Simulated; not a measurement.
# Sc2SnS: from a guess to a relaxed structure, part 2 of 2

The task: take a trial cell of Sc2SnS to zero force and stress.

DFT PBE, scalar-relativistic, plane waves, PAW.

**4. Spin check on a coarse mesh**

Contents of input.yaml:

```yaml
crystal:
  lattice:
    - [3.5589479614, 0.0, 0.0]
    - [-1.7794739807, 3.0821393453, 0.0]
    - [0.0, 0.0, 7.7033717825]
  atoms:
    - { symbol: Sc, position: [0.3333333333, 0.6666666667, 0.193907749], spin: 1.0 }
    - { symbol: Sc, position: [0.6666666667, 0.3333333333, 0.806092251], spin: 1.0 }
    - { symbol: Sn, position: [0.0, 0.0, 0.5] }
    - { symbol: S, position: [0.0, 0.0, 0.0] }
basis:
  ecutwfc: 420
kpoints:
  mp_grid: { grid: [6, 6, 2] }
hamiltonian:
  xc: pbe
scf:
  occupations: { method: gaussian, width: 0.1 }
  lower_state_search: "off"
output:
  forces: true
  stress: true
  eigenvalues: true
  populations: true
magnetization:
  spin_polarized: true
```

Started as:

```bash
dft run input.yaml --threads 1 --pin off --max-ram 2560MiB --backend cpu --events-out ev --progress --plain --runs-dir out
```

Log, shortened:

```text
[...]
SCF converged after 15 iterations
Magnetization: -0.0000 μB (21.0000 up, 21.0000 down)
Absolute magnetization: 0.0000 μB (∫|ρ↑−ρ↓|, with the PAW one-centre terms)
Spin contamination: 0.0000 ħ² per cell (⟨S²⟩ above its minimum at these occupations)
Per-site moments (μB) at R_I (Å): [(-2.489079477624082e-6, 1.047888556258287), (-2.4890794776828365e-6, 1.047888556258287), (6.122588867509763e-8, 1.2901381329861763), (6.415076204486975e-7, 1.047888556258287)]
Free energy (F): -11202.580451 eV
[...]
E sigma→0 (E₀):  -11202.575426 eV
Entropy (-TS):   -0.010050 eV (-2.513 meV/atom)
Fermi energy:    11.295053 eV
[...]
--- Forces (eV/Å), atoms counted from 1 ---
  atom   1  Sc     0.00000000    -0.00000000    -0.00532852
  atom   2  Sc    -0.00000000     0.00000000     0.00532852
  atom   3  Sn     0.00000000     0.00000000     0.00000000
  atom   4  S      0.00000000     0.00000000     0.00000000
[...]
--- Stress (GPa, compression-positive) ---
       -0.545426       0.000000       0.000000
        0.000000      -0.545426      -0.000000
        0.000000      -0.000000       0.421939
  P = ⅓ Tr σ = -0.2230 GPa (-2.230 kbar)
--- Band table (eV; the first three rows and the last of 28) ---
  k-point 0 ↑: bands = ["-38.6155", "-38.6053", "-17.3855", "-17.2638", "-17.1990", "-17.1990", "-17.1896", "-17.1896", "-10.0393", "-10.0393", "-9.9177", "-9.9093", "-9.9093", "-3.5429", "2.1229", "4.7755", "7.4210", "7.4210", "9.2171", "10.6540", "11.9015", "11.9015", "12.3607", [...]
--- Löwdin populations: 4 sites ---
  site symbol       q [e]    m [muB]
     0     Sc     10.4998    -0.0000
     1     Sc     10.4998    -0.0000
     2     Sn     14.4491     0.0000
     3      S      6.2910     0.0000
  spilling = 0.006195 (of n_electrons = 42.000000)
```

It took 22 s on 1 thread of Intel Xeon at 2.50GHz (Skylake/Cascade Lake), shared host; peak memory 0.41 GiB.

Per atom:

```tsv
atom	Löwdin electrons
Sc1	10.50
Sc2	10.50
Sn3	14.45
S4	6.29
```

The Löwdin counts miss 0.26 of the 42 electrons, which the atomic orbitals do not span, so they are no charges.

The same cell is solved with trial moments on Sc. The largest site moment that stays is 0.00 μB and the cell's total 0.00 μB. The workflow keeps spin only above 0.25 μB on a site, so the next run goes without spin.

**5. Final relaxation**

The end of the coarse run is made exact in the group found at a tolerance of 0.06 Å and reduced to its primitive cell.

Contents of input.yaml:

```yaml
crystal:
  lattice:
    - [3.5589479614, 0.0, 0.0]
    - [-1.7794739807, 3.0821393453, 0.0]
    - [0.0, 0.0, 7.7033717825]
  atoms:
    - { symbol: Sc, position: [0.3333333333, 0.6666666667, 0.193907749] }
    - { symbol: Sc, position: [0.6666666667, 0.3333333333, 0.806092251] }
    - { symbol: Sn, position: [0.0, 0.0, 0.5] }
    - { symbol: S, position: [0.0, 0.0, 0.0] }
basis:
  ecutwfc: 420
kpoints:
  mp_grid: { grid: [18, 18, 6] }
hamiltonian:
  xc: pbe
scf:
  occupations: { method: gaussian, width: 0.1 }
output:
  forces: true
  stress: true
  eigenvalues: true
relax:
  adjacent_minimum: "off"
  f_tol: 0.01
  max_steps: 80
  cell: { stress_tol: 0.05 }
```

Started as:

```bash
dft run input.yaml --threads 1 --pin off --max-ram 2560MiB --backend cpu --events-out ev --progress --plain --runs-dir out
```

Log, shortened:

```text
Warning: RAYON_NUM_THREADS=1 ignored (pool sized by the plan → 1); use --threads N
[...]
[... 5 set-up lines as earlier in the session ...]
[...]
Crystal: 4 atoms, lattice volume = 84.500 Å³
Basis set: ecut = 420 eV, 1639 PW (Γ), exchange–correlation on 48×48×108 points (8 copies of the dense FFT grid, shifted against one another)
Bands: 26, of which v1, the nominal top of the filled ones, is band 21 counted from 1 (20 counted from 0)
[... 2 set-up lines as earlier in the session ...]
k-points: 202 of 1944
[...]
        0.000000      -0.025939      -0.000000
        0.000000      -0.000000      -0.047574
  P = ⅓ Tr σ = -0.0332 GPa (-0.332 kbar)
--- Band table (eV; the first three rows and the last of 202) ---
[... band rows left out ...]
[...]
--- Relaxed structure (3 steps of the walk, 3 accepted, 1 SCFs on fresh bases) ---
  F+E_penalty+E_count = -11202.56686774 eV   max|allowed force component| = 2.935e-3 eV/Å   (the final SCF, on the basis selected at the relaxed cell)
  cell:  # Å, volume = 84.3229 Å³
    - [3.544698906609465, -2.4991779714049473e-33, 7.80993116064046e-35]
    - [-1.7723494533047326, 3.06979930189072, 5.011104105098799e-33]
    - [-3.380931892168856e-34, 1.4199913947109194e-32, 7.749190243065917]
  atoms:
    - { symbol: Sc, position: [0.33333333333333326, 0.6666666666666666, 0.1939217021243588] }
    - { symbol: Sc, position: [0.6666666666666666, 0.33333333333333326, 0.8060782978756411] }
    - { symbol: Sn, position: [3.006984279059174e-34, -3.4211388289180104e-49, 0.5] }
    - { symbol: S, position: [1.7682547271936743e-34, 9.273015376718553e-69, 1.4074384608419413e-20] }
```

Run time: 4.7 min. Hardware: 1 thread of Intel Xeon at 2.50GHz (Skylake/Cascade Lake), shared host; peak memory 0.67 GiB.

The steps of the relaxation:

```csv
step,energy from step 1 (eV/cell),largest force component (eV/Å),pressure (GPa),volume (Å³)
1,0.0000,0.0030,-0.12,84.50
2,-0.0014,0.0099,0.08,84.16
3,-0.0014,0.0029,-0.03,84.32
4,-0.0014,0.0029,-0.03,84.32
```

Step 1 is the start. Step 4 repeats the geometry before it on a plane-wave basis chosen anew for that cell, so its energy need not be comparable with the rows above.

|  | before | after | change |
| --- | --- | --- | --- |
| a (Å) | 3.559 | 3.545 | -0.4 % |
| b (Å) | 3.559 | 3.545 | -0.4 % |
| c (Å) | 7.703 | 7.749 | +0.6 % |
| volume (Å³/atom) | 21.12 | 21.08 | -0.2 % |
| shortest distance (Å) | 2.540 | 2.539 | -0.1 % |
| space group (0.01 Å) | P-3m1 | P-3m1 | same |

Forces and stress were held to the start's 12 operations: a distortion of lower symmetry was not tested.

**6. Changed: occupations.method tetrahedron_uncorrected, width left out**

Contents of input.yaml:

```yaml
crystal:
  lattice:
    - [3.5446989066, 0.0, 0.0]
    - [-1.7723494533, 3.0697993019, 0.0]
    - [0.0, 0.0, 7.7491902431]
  atoms:
    - { symbol: Sc, position: [0.3333333333, 0.6666666667, 0.1939217021] }
    - { symbol: Sc, position: [0.6666666667, 0.3333333333, 0.8060782979] }
    - { symbol: Sn, position: [0.0, 0.0, 0.5] }
    - { symbol: S, position: [0.0, 0.0, 0.0] }
basis:
  ecutwfc: 420
kpoints:
  mp_grid: { grid: [18, 18, 6] }
hamiltonian:
  xc: pbe
scf:
  occupations: { method: tetrahedron_uncorrected }
output:
  forces: true
  eigenvalues: true
  stress: true
```

Started as:

```bash
dft run input.yaml --threads 1 --pin off --max-ram 2560MiB --backend cpu --events-out ev --progress --plain --runs-dir out
```

Log, shortened:

```text
Warning: RAYON_NUM_THREADS=1 ignored (pool sized by the plan → 1); use --threads N
[...]
[... 5 set-up lines as earlier in the session ...]
[...]
Crystal: 4 atoms, lattice volume = 84.323 Å³
Basis set: ecut = 420 eV, 1627 PW (Γ), exchange–correlation on 48×48×108 points (8 copies of the dense FFT grid, shifted against one another)
Bands: 26, of which v1, the nominal top of the filled ones, is band 21 counted from 1 (20 counted from 0)
[... 2 set-up lines as earlier in the session ...]
k-points: 202 of 1944
[...]
SCF iter   1: F=—  HF=-11202.545011 eV  |F-HF|=—  |Δ(HF+E_count)|=         —  Δρ=2.86e-3  dr2=9.95e-3  ethr=1.77e-3  ⟨swp⟩=6.5  Hψ=24972  notcnv=0
[...]
SCF iter   7: F=-11202.543701 eV  HF=-11202.543701 eV  |F-HF|=7.91e-9  |Δ(HF+E_count)|=   5.58e-8  Δρ=4.35e-6  dr2=1.95e-8  ethr=2.38e-10  ⟨swp⟩=5.7  Hψ=17782  notcnv=0
[...]
SCF converged after 7 iterations
Free energy (F): -11202.543701 eV
[...]
E sigma→0 (E₀):  -11202.543701 eV
Entropy (-TS):   -0.000004 eV (-0.001 meV/atom)
Fermi energy:    11.342096 eV
[...]
--- Forces (eV/Å), atoms counted from 1 ---
  atom   1  Sc     0.00000000    -0.00000000     0.00343441
  atom   2  Sc    -0.00000000     0.00000000    -0.00343441
  atom   3  Sn     0.00000000     0.00000000     0.00000000
  atom   4  S      0.00000000    -0.00000000     0.00000000
[...]
--- Stress (GPa, compression-positive) ---
       -0.062403       0.000000       0.000000
        0.000000      -0.062403      -0.000000
        0.000000      -0.000000       0.071968
  P = ⅓ Tr σ = -0.0176 GPa (-0.176 kbar)
--- Band table (eV; the first three rows and the last of 202) ---
[... band rows left out ...]
[...]
```

It took 58 s on 1 thread of Intel Xeon at 2.50GHz (Skylake/Cascade Lake), shared host; peak memory 0.62 GiB.

```tsv
run	ending	energy change	pressure (GPa)	gap (eV)	force (eV/Å)	cycles	time
step 5	converged	0	0.0	0.00	0.00	-	4.7 min
variant	converged	+4.2 meV/atom (σ→0)	0.0	0.00	0.00	7	58 s
```

Changing the smearing moves the energy by +4.2 meV/atom (σ→0 values).

**7. Summary of results**

This closing draws on all 2 parts. Changes of volume or cell count from the first structure of part 1.

| quantity | value |
| --- | --- |
| symmetry at the end (tolerance 0.05 Å) | space group P-3m1 (No. 164) |
| conventional cell | a = 3.545 Å, b = 3.545 Å, c = 7.749 Å, α = 90.00°, β = 90.00°, γ = 120.00° |
| volume | 21.08 Å³/atom |
| energy over the elements, grey Sn | -1.17 eV/atom |
| gap on the mesh | none (metal) |

**Reading.** The space group P-3m1 (No. 164) is kept, and the volume per atom shrinks by 3.0 % from the first guess. It lies below the elements, which doesn't yet make it stable: competing phases were not computed in this session. No finished test with a distortion of lower symmetry is shown, so the end may be a saddle point. Other magnetic orders were not searched.
